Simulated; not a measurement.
# BH₃Br (doublet): the correlation ladder at distance Br1–H2 along a hydrogen transfer = 1.518 Å, cc-pVDZ, part 2 of 2

Gaussian basis; cc-pVDZ, core rule «outside noble gas», up to 15 orbitals frozen.

### Step 7. CCSDT(Q) on ROHF

in.yaml reads:

```yaml
crystal:
  periodic: [false, false, false]
  atoms:
    - {symbol: Br, position_ang: [-0.428201, 0.000000, 0.000000]}
    - {symbol: H, position_ang: [1.089799, 0.000000, 0.000000]}
    - {symbol: B, position_ang: [2.501799, 0.000000, 0.000000]}
    - {symbol: H, position_ang: [3.010872, 0.000000, 1.077008]}
    - {symbol: H, position_ang: [3.010872, 0.000000, -1.077008]}
basis:
  gaussian: {orbitals: cc-pVDZ}
magnetization: {spin_polarized: false, initial_magnetization: 1}
correlation: {method: ccsdt_q, electrons: outside_noble_gas}
```

The run is started by

```sh
dft run in.yaml --threads 1 --pin off --events-out ev --progress --plain --max-ram 2393MiB
```

Standard output:

```text
Functional definition: HF
  name "HF"
  cite "Fock, Z. Phys. 61, 126 (1930) doi:10.1007/BF01340294"
  parent pbe
  exchange = exact_x
  correlation = 0
1043 factors; integrals over basis functions are off by at most 2.4e-7 eV
mean field evaluation 1: about -70713.5014 eV, gradient 1.3e1 eV
mean field evaluation 2: about -70713.5189 eV, gradient 1.3e1 eV
mean field evaluation 4: about -70714.4670 eV, gradient 1.6e0 eV
mean field evaluation 8: about -70714.4822 eV, gradient 2.4e-4 eV
mean field evaluation 16: about -70714.4817 eV, gradient 2.7e-1 eV
mean field evaluation 32: about -70712.5477 eV, gradient 1.8e-4 eV
mean field -70714.48216996 eV, -2598.7092877484 hartree, gradient 2.0e-6 eV, S^2 0.750000; 2 other end points of the search recorded, 0 dependent functions left out
mean field evaluation 64: about -70714.5063 eV, gradient 3.8e0 eV
determinant -70714.48216996 eV, -2598.7092877484 hartree, with singles and doubles -70721.14759101 eV, -2598.9542374540 hartree
determinant -70712.54765465 eV, -2598.6381956223 hartree, with singles and doubles -70719.40495727 eV, -2598.8901968452 hartree
determinant -70711.69285170 eV, -2598.6067821931 hartree, with singles and doubles -70718.31329959 eV, -2598.8500791656 hartree
15 core orbitals not correlated: weight in the atoms' cores, before any rotation towards them, 1.000 or more for the frozen orbitals, at most 0.000 for the correlated occupied ones
reference -70714.48216996 eV, -2598.7092877484 hartree; 7, 6 occupied and 34, 35 virtual orbitals, 1043 factors
second order -5.67538090 eV of doubles, -0.10445706 eV of singles
cycle   1  -6.43669195 eV  change   -6.5e-1 eV  update   6.4e-2
cycle   2  -6.73449212 eV  change   -3.0e-1 eV  update   2.6e-2
cycle   3  -6.81343955 eV  change   -7.9e-2 eV  update   1.5e-2
cycle   4  -6.80837134 eV  change    5.1e-3 eV  update   5.4e-3
cycle   5  -6.80849663 eV  change   -1.3e-4 eV  update   3.5e-3
cycle   6  -6.81003391 eV  change   -1.5e-3 eV  update   1.4e-3
cycle   7  -6.80975391 eV  change    2.8e-4 eV  update   7.1e-4
cycle   8  -6.80961291 eV  change    1.4e-4 eV  update   3.5e-4
cycle   9  -6.80979045 eV  change   -1.8e-4 eV  update   1.5e-4
cycle  10  -6.80979027 eV  change    1.8e-7 eV  update   6.9e-5
cycle  11  -6.80975648 eV  change    3.4e-5 eV  update   3.6e-5
cycle  12  -6.80974963 eV  change    6.8e-6 eV  update   1.5e-5
cycle  13  -6.80974399 eV  change    5.6e-6 eV  update   5.6e-6
cycle  14  -6.80974362 eV  change    3.7e-7 eV  update   2.9e-6
cycle  15  -6.80974563 eV  change   -2.0e-6 eV  update   1.7e-6
cycle  16  -6.80974623 eV  change   -6.0e-7 eV  update   1.0e-6
perturbative correction -0.00914754 eV, -0.0003361657 hartree
Total energy: -70721.30106373 eV, -2598.9598774724 hartree
```

Run time: 33 s. Hardware: 1 thread of Intel Xeon 6975P-C, shared host; peak memory 0.73 GiB.

From the report: correlation -6.8189 eV; T1 0.017; largest double amplitude 0.05.

### Step 8. CCSDT(Q) on UHF

Edit in.yaml of step 7 so:

```diff
@@ -10,3 +10,3 @@
   gaussian: {orbitals: cc-pVDZ}
-magnetization: {spin_polarized: false, initial_magnetization: 1}
+magnetization: {spin_polarized: true, initial_magnetization: 1}
 correlation: {method: ccsdt_q, electrons: outside_noble_gas}
```

The command is unchanged.

Standard output:

```text
Functional definition: HF
  name "HF"
  cite "Fock, Z. Phys. 61, 126 (1930) doi:10.1007/BF01340294"
  parent pbe
  exchange = exact_x
  correlation = 0
1043 factors; integrals over basis functions are off by at most 2.4e-7 eV
mean field evaluation 1: about -70713.5459 eV, gradient 1.0e1 eV
mean field evaluation 2: about -70713.5636 eV, gradient 1.0e1 eV
mean field evaluation 4: about -70714.6357 eV, gradient 1.6e0 eV
mean field evaluation 8: about -70714.6762 eV, gradient 2.2e-1 eV
mean field evaluation 16: about -70713.5460 eV, gradient 1.0e1 eV
mean field evaluation 32: about -70712.6724 eV, gradient 2.3e-1 eV
mean field evaluation 64: about -70711.7539 eV, gradient 8.9e-2 eV
mean field -70714.67743744 eV, -2598.7164636959 hartree, gradient 2.9e-6 eV, S^2 0.773362; 2 other end points of the search recorded, 0 dependent functions left out
determinant -70714.67743744 eV, -2598.7164636959 hartree, with singles and doubles -70721.15362350 eV, -2598.9544591440 hartree
determinant -70712.66227143 eV, -2598.6424077109 hartree, with singles and doubles -70719.40645720 eV, -2598.8902519666 hartree
determinant -70711.79372652 eV, -2598.6104892745 hartree, with singles and doubles -70718.31762602 eV, -2598.8502381588 hartree
15 core orbitals not correlated: weight in the atoms' cores, before any rotation towards them, 1.000 or more for the frozen orbitals, at most 0.000 for the correlated occupied ones
reference -70714.67743744 eV, -2598.7164636959 hartree; 7, 6 occupied and 34, 35 virtual orbitals, 1043 factors
second order -5.52765342 eV of doubles, -0.00000000 eV of singles
cycle   1  -6.22650183 eV  change   -7.0e-1 eV  update   6.6e-2
cycle   2  -6.55142602 eV  change   -3.2e-1 eV  update   2.7e-2
cycle   3  -6.61481943 eV  change   -6.3e-2 eV  update   1.4e-2
cycle   4  -6.61449265 eV  change    3.3e-4 eV  update   5.6e-3
cycle   5  -6.61473457 eV  change   -2.4e-4 eV  update   3.4e-3
cycle   6  -6.61562455 eV  change   -8.9e-4 eV  update   1.5e-3
cycle   7  -6.61551747 eV  change    1.1e-4 eV  update   7.5e-4
cycle   8  -6.61554948 eV  change   -3.2e-5 eV  update   3.6e-4
cycle   9  -6.61567249 eV  change   -1.2e-4 eV  update   1.5e-4
cycle  10  -6.61563010 eV  change    4.2e-5 eV  update   6.8e-5
cycle  11  -6.61560424 eV  change    2.6e-5 eV  update   3.4e-5
cycle  12  -6.61559769 eV  change    6.5e-6 eV  update   1.5e-5
cycle  13  -6.61559644 eV  change    1.3e-6 eV  update   6.1e-6
cycle  14  -6.61559904 eV  change   -2.6e-6 eV  update   3.5e-6
cycle  15  -6.61560186 eV  change   -2.8e-6 eV  update   2.1e-6
cycle  16  -6.61560250 eV  change   -6.4e-7 eV  update   1.2e-6
perturbative correction -0.00900376 eV, -0.0003308821 hartree
Total energy: -70721.30204370 eV, -2598.9599134857 hartree
```

Wall time 26 s (1 thread of Intel Xeon 6975P-C, shared host); peak memory 0.57 GiB.

From the report: ⟨S²⟩ of the determinant 0.773 (pure doublet: 0.75); correlation -6.6246 eV; T1 0.013; largest double amplitude 0.05.

### Step 9. CASSCF and MRCISD+Q, 3 electrons in 3 orbitals

Edit in.yaml of step 8 so:

```diff
@@ -10,3 +10,3 @@
   gaussian: {orbitals: cc-pVDZ}
-magnetization: {spin_polarized: true, initial_magnetization: 1}
-correlation: {method: ccsdt_q, electrons: outside_noble_gas}
+magnetization: {spin_polarized: false, initial_magnetization: 1}
+correlation: {method: fic_mrcisd_q, electrons: outside_noble_gas, active_space: {window: {electrons: 3, orbitals: 3}}}
```

Launched as before.

Standard output:

```text
Functional definition: HF
  name "HF"
  cite "Fock, Z. Phys. 61, 126 (1930) doi:10.1007/BF01340294"
  parent pbe
  exchange = exact_x
  correlation = 0
576 factors; integrals over basis functions are off by at most 1.2e-3 eV
mean field evaluation 1: about -70713.5072 eV, gradient 1.3e1 eV
mean field evaluation 2: about -70713.5197 eV, gradient 1.3e1 eV
mean field evaluation 4: about -70714.4671 eV, gradient 1.6e0 eV
mean field evaluation 8: about -70714.4821 eV, gradient 2.3e-4 eV
mean field -70714.48214409 eV, -2598.7092867977 hartree, gradient 1.5e-6 eV, S^2 0.750000; 0 other end points of the search recorded, 0 dependent functions left out
reference -70714.48214409 eV, -2598.7092867977 hartree; 22, 21 occupied and 34, 35 virtual orbitals, 576 factors
state -70714.99581154 eV, -2598.7281637284 hartree
contracted CI cycle   1: correlation 0.00000000 eV, 0.0000000000 hartree, residual 1.95e1 eV
contracted CI cycle   2: correlation -5.58470062 eV, -0.2052339622 hartree, residual 2.82e0 eV
contracted CI cycle   3: correlation -5.71221044 eV, -0.2099198617 hartree, residual 6.49e-1 eV
contracted CI cycle   4: correlation -5.71908036 eV, -0.2101723266 hartree, residual 1.63e-1 eV
contracted CI cycle   5: correlation -5.71960416 eV, -0.2101915760 hartree, residual 5.32e-2 eV
contracted CI cycle   6: correlation -5.71966141 eV, -0.2101936799 hartree, residual 1.75e-2 eV
contracted CI cycle   7: correlation -5.71966737 eV, -0.2101938990 hartree, residual 5.35e-3 eV
contracted CI cycle   8: correlation -5.71966788 eV, -0.2101939178 hartree, residual 1.55e-3 eV
state -70714.99581154 eV, -2598.7281637284 hartree; corrected -70721.26246776 eV, -2598.9584590968 hartree
Total energy: -70721.26246776 eV, -2598.9584590968 hartree
```

It took 1.6 s on 1 thread of Intel Xeon 6975P-C, shared host.

From the report: 9 determinants; active occupations 1.98, 1.00, 0.02.

### Step 10. CASSCF and NEVPT2, 3 electrons in 3 orbitals

Edit in.yaml of step 9 so:

```diff
@@ -11,2 +11,2 @@
 magnetization: {spin_polarized: false, initial_magnetization: 1}
-correlation: {method: fic_mrcisd_q, electrons: outside_noble_gas, active_space: {window: {electrons: 3, orbitals: 3}}}
+correlation: {method: sc_nevpt2, electrons: outside_noble_gas, active_space: {window: {electrons: 3, orbitals: 3}}}
```

Same command.

Standard output:

```text
Functional definition: HF
  name "HF"
  cite "Fock, Z. Phys. 61, 126 (1930) doi:10.1007/BF01340294"
  parent pbe
  exchange = exact_x
  correlation = 0
576 factors; integrals over basis functions are off by at most 1.2e-3 eV
mean field evaluation 1: about -70713.5072 eV, gradient 1.3e1 eV
mean field evaluation 2: about -70713.5197 eV, gradient 1.3e1 eV
mean field evaluation 4: about -70714.4671 eV, gradient 1.6e0 eV
mean field evaluation 8: about -70714.4821 eV, gradient 2.3e-4 eV
mean field -70714.48214409 eV, -2598.7092867977 hartree, gradient 1.5e-6 eV, S^2 0.750000; 0 other end points of the search recorded, 0 dependent functions left out
reference -70714.48214409 eV, -2598.7092867977 hartree; 22, 21 occupied and 34, 35 virtual orbitals, 576 factors
state -70714.99581154 eV, -2598.7281637284 hartree
state -70714.99581154 eV, -2598.7281637284 hartree; corrected -70720.23854011 eV, -2598.9208304496 hartree
Total energy: -70720.23854011 eV, -2598.9208304496 hartree
```

Wall time 1.4 s (1 thread of Intel Xeon 6975P-C, shared host).

From the report: 9 determinants; active occupations 1.98, 1.00, 0.02.

### Step 11. Misses and costs

The yardstick is UCCSDT(Q), where the cluster series has nearly closed. Rows without a time come out of other runs: HF, MP2 and CCSD of CCSD(T), CCSDT of CCSDT(Q), CASSCF and MRCISD of the multireference runs. The times of RCCSD(T), UCCSD(T) include forces.

Differences are taken before rounding.

```csv
method,energy from the lowest RHF (kJ/mol),from UCCSDT(Q) (kJ/mol),time
RHF,0.0,+658.0,
UHF,-18.8,+639.2,
RMP2,-557.7,+100.4,
UMP2,-552.2,+105.8,
CISD,-593.5,+64.6,2.5 s
RCCSD,-643.1,+14.9,
UCCSD,-643.7,+14.3,
RCCSD(T),-655.2,+2.8,5.5 s
UCCSD(T),-655.2,+2.8,4.8 s
BCCD(T),-655.1,+2.9,2.8 s
RCCSDT,-657.0,+1.0,
UCCSDT,-657.2,+0.9,
RCCSDT(Q),-657.9,+0.1,33 s
UCCSDT(Q),-658.0,0,26 s
CASSCF pair,-49.6,+608.5,
NEVPT2 pair,-555.4,+102.6,1.4 s
MRCISD pair,-601.4,+56.6,
MRCISD+Q pair,-654.2,+3.8,1.6 s
```

Among the levels timed on like hardware and quicker than the yardstick, those that no quicker one beats, quickest first: NEVPT2 pair (1.4 s, +102.6 kJ/mol); MRCISD+Q pair (1.6 s, +3.8 kJ/mol); BCCD(T) (2.8 s, +2.9 kJ/mol); UCCSD(T) (4.8 s, +2.8 kJ/mol); RCCSD(T) (5.5 s, +2.8 kJ/mol).

### Step 12. What came out

This closing draws on all 2 parts.

| quantity | value |
| --- | --- |
| UCCSDT(Q) below the RHF energy | -6.8199 eV |
| RMP2 from UCCSDT(Q) | +100.4 kJ/mol |
| UMP2 from UCCSDT(Q) | +105.8 kJ/mol |
| RCCSD from UCCSDT(Q) | +14.9 kJ/mol |
| RCCSD(T) from UCCSDT(Q) | +2.8 kJ/mol |
| UCCSD(T) from UCCSDT(Q) | +2.8 kJ/mol |
| RCCSDT(Q) from UCCSDT(Q) | +0.1 kJ/mol |
| NEVPT2 pair from UCCSDT(Q) | +102.6 kJ/mol |
| MRCISD+Q pair from UCCSDT(Q) | +3.8 kJ/mol |
| levels within 1 kcal/mol (43 meV) | RCCSD(T), UCCSD(T), BCCD(T), RCCSDT, UCCSDT, RCCSDT(Q), MRCISD+Q pair |
| T1 diagnostic | 0.017 |

**Reading.** RCCSD(T) misses by +2.8 kJ/mol, 0.4 % of the correlation energy. Of the multireference levels listed MRCISD+Q pair comes nearest in total energy (+3.8 kJ/mol), which doesn't show that its space is the better one. These misses are within one basis, not against nature; the frozen cores of restricted and unrestricted runs differ, which can shift their rows.

For cost: RCCSD(T) gets within 2.8 kJ/mol in 5.5 s, where UCCSDT(Q) took 26 s; the quickest level in the cost chart, NEVPT2 pair, takes 1.4 s and misses by 102.6 kJ/mol.
